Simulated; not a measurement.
# TiAu (Pmma): cell relaxations under several functionals

Wanted for TiAu (Pmma): cell relaxations under several functionals.

Computed with an electronic-structure code through its Python package. The levels of theory stand in the script.

### 1 The structure

It takes space group Pmma (No. 51, orthorhombic). The conventional cell has a = 4.615 Å, b = 2.955 Å, c = 4.948 Å, α = 90.00°, β = 90.00°, γ = 90.00°. Around Ti (site symmetry mm2) lie 8 Au at 2.83 to 2.90 Å and 4 Ti at 2.91 to 2.96 Å. Au (site symmetry mm2) is surrounded by 8 Ti at 2.83 to 2.90 Å and 4 Au at 2.89 to 2.96 Å.

tiau.vasp, read by the script:

```text
TiAu
1.0
   4.61507137    0.00000000    0.00000000
   0.00000000    2.95519440    0.00000000
   0.00000000    0.00000000    4.94751300
Ti Au
2 2
Direct
   0.25000000    0.00000000    0.82019051
   0.75000000    0.00000000    0.17980949
   0.25000000    0.50000000    0.32411048
   0.75000000    0.50000000    0.67588952
```

### 2 The code

run_lattice.py

```python
import dft
from ase.io import read
import numpy as np

def edges_and_angles(cell):
    cell = np.asarray(cell)
    a, b, c = np.linalg.norm(cell, axis=1)
    cosines = cell[1] @ cell[2] / (b * c), cell[0] @ cell[2] / (a * c), cell[0] @ cell[1] / (a * b)
    return (a, b, c, *np.degrees(np.arccos(cosines)))

atoms = read("tiau.vasp", format="vasp")
system = dft.Crystal.from_ase(atoms)

job = (
    system.calculation()
    .occupations(dft.OccupationsMethod.FERMI_DIRAC)
    .kpoints(6, 9, 6)
    .relax(cell=True, force_tolerance=0.02, max_steps=100)
)

levels = [("pbesol", "none"), ("pbesol", "d3bj"), ("r2scan", "d4")]
print("level            a       b       c    alpha   beta  gamma  V/atom  steps")
for name, dispersion in levels:
    seen = []
    run = job.functional(name, dispersion=dispersion).session().plan()
    outcome = run.execute(on_event=lambda e: seen.append(e) if e["event"] == "relax_step" else None)
    cell = outcome.lattice.cell_ang
    label = name if dispersion == "none" else f"{name}+{dispersion}"
    print("{:13s} {:7.4f} {:7.4f} {:7.4f} {:6.2f} {:6.2f} {:6.2f}".format(label, *edges_and_angles(cell)), f"{abs(np.linalg.det(cell)) / len(outcome.lattice.sites):7.3f} {len(seen):5d}")
```

### 3 Launch

Run with:

```bash
python run_lattice.py
```

The program printed:

```text
level            a       b       c    alpha   beta  gamma  V/atom  steps
DeckWarning: basis.ecutwfc = 420 eV, auto-derived from the records' recommended cutoffs: set by Ti (normal level)
pbesol         4.6115  2.8716  4.9095  90.00  90.00  90.00  16.254     6
pbesol+d3bj    4.5575  2.8152  4.8656  90.00  90.00  90.00  15.607     7
DeckWarning: basis.ecutwfc = 500 eV, auto-derived from the records' recommended cutoffs: set by Ti (their level for a meta-GGA)
r2scan+d4      4.6459  2.8950  4.9134  90.00  90.00  90.00  16.521     6
```

(Warnings from the package without file and line.)

Run time: 3.8 min. Hardware: 1 thread of Intel Xeon Platinum 8488C (Sapphire Rapids), shared host; peak memory 0.8 GiB.

### 4 The runs side by side

From the records of these 3 runs:

| run | functional | dispersion | energy (eV/atom) | final volume (Å³/atom) | pressure (GPa) | SCF cycles in all | CPU time (s) |
| --- | --- | --- | --- | --- | --- | --- | --- |
| 1 | pbesol | none | -7740.9470 | 16.25 | -0.02 | 45 | 37 |
| 2 | pbesol | d3bj | -7741.6095 | 15.61 | 0.00 | 45 | 42 |
| 3 | r2scan | d4 | -7834.5043 | 16.52 | -0.02 | 47 | 87 |

Energies are free energies F = E - TS of the smeared occupations. Totals under unlike functionals or potentials can't be compared directly.

### 5 How the relaxation of run 1 went

The steps of the relaxation:

```
step  E - E(step 1) (eV/cell)  largest force component (eV/Å)  pressure (GPa)  volume (Å³)
   1                   0.0000                          0.3138           -5.69        67.48
   2                   0.0956                          0.4357           12.43        61.12
   3                  -0.0673                          0.0436           -0.87        65.38
   4                  -0.0690                          0.0066            0.29        64.90
   5                  -0.0692                          0.0061           -0.02        65.01
   6                  -0.0687                          0.0062           -0.02        65.01
```

Step 1 is the start. Step 6 repeats the geometry before it on a plane-wave basis chosen anew for that cell, so its energy need not be comparable with the rows above. Step 2 was tried and not accepted.

|  | before | after | change |
| --- | --- | --- | --- |
| a (Å) | 4.615 | 4.612 | -0.1 % |
| b (Å) | 2.955 | 2.872 | -2.8 % |
| c (Å) | 4.948 | 4.909 | -0.8 % |
| volume (Å³/atom) | 16.87 | 16.25 | -3.6 % |
| shortest distance (Å) | 2.832 | 2.793 | -1.4 % |
| space group (0.01 Å) | Pmma | Pmma | same |

Forces and stress were held to the start's 8 operations: a distortion of lower symmetry was not tested.

### 6 Path of the relaxation of run 3

The steps of the relaxation:

| step | energy from step 1 (eV/cell) | largest force component (eV/Å) | pressure (GPa) | volume (Å³) |
| --- | --- | --- | --- | --- |
| 1 | 0.0000 | 0.3507 | -3.48 | 67.48 |
| 2 | 0.0400 | 0.3705 | 8.13 | 63.43 |
| 3 | -0.0477 | 0.0707 | -0.57 | 66.35 |
| 4 | -0.0493 | 0.0096 | 0.21 | 66.01 |
| 5 | -0.0494 | 0.0025 | -0.01 | 66.08 |
| 6 | -0.0485 | 0.0024 | -0.02 | 66.08 |

Step 1 is the start. Step 6 repeats the geometry before it on a plane-wave basis chosen anew for that cell, so its energy need not be comparable with the rows above. Step 2 was tried and not accepted.

|  | before | after | change |
| --- | --- | --- | --- |
| a (Å) | 4.615 | 4.646 | +0.7 % |
| b (Å) | 2.955 | 2.895 | -2.0 % |
| c (Å) | 4.948 | 4.913 | -0.7 % |
| volume (Å³/atom) | 16.87 | 16.52 | -2.1 % |
| shortest distance (Å) | 2.832 | 2.806 | -0.9 % |
| space group (0.01 Å) | Pmma | Pmma | same |

The run keeps the 8 symmetry operations of the start, so it could not have lowered the symmetry.

### 7 Summary of results

```
      quantity                                             value
 runs compared                                                 3
relaxed volume  15.61 (pbesol d3bj) to 16.52 Å³/atom (r2scan d4)
```

**Reading.** From smallest to largest: PBEsol+D3BJ (15.61 Å³ an atom, -7.5 % against the start), PBEsol (16.25 Å³ an atom, -3.6 % against the start) and r2SCAN+D4 (16.52 Å³ an atom, -2.1 % against the start). The spread is 5.9 % in volume. In run 1, over 3 moves the cell shrank by 3.6 % in volume, and the space group stayed Pmma. In run 3, the volume shrank by 2.1 % over 3 moves, and the space group stayed Pmma. Notes:
- For a metal this k-point mesh is coarse: on a finer one energies can move by several to tens of meV an atom and pressures by half a GPa or more, differences at one mesh by less.
- Spin-orbit coupling, which matters for elements this heavy, is left out.
- This cell is a computed structure, which may not be the phase found in nature.
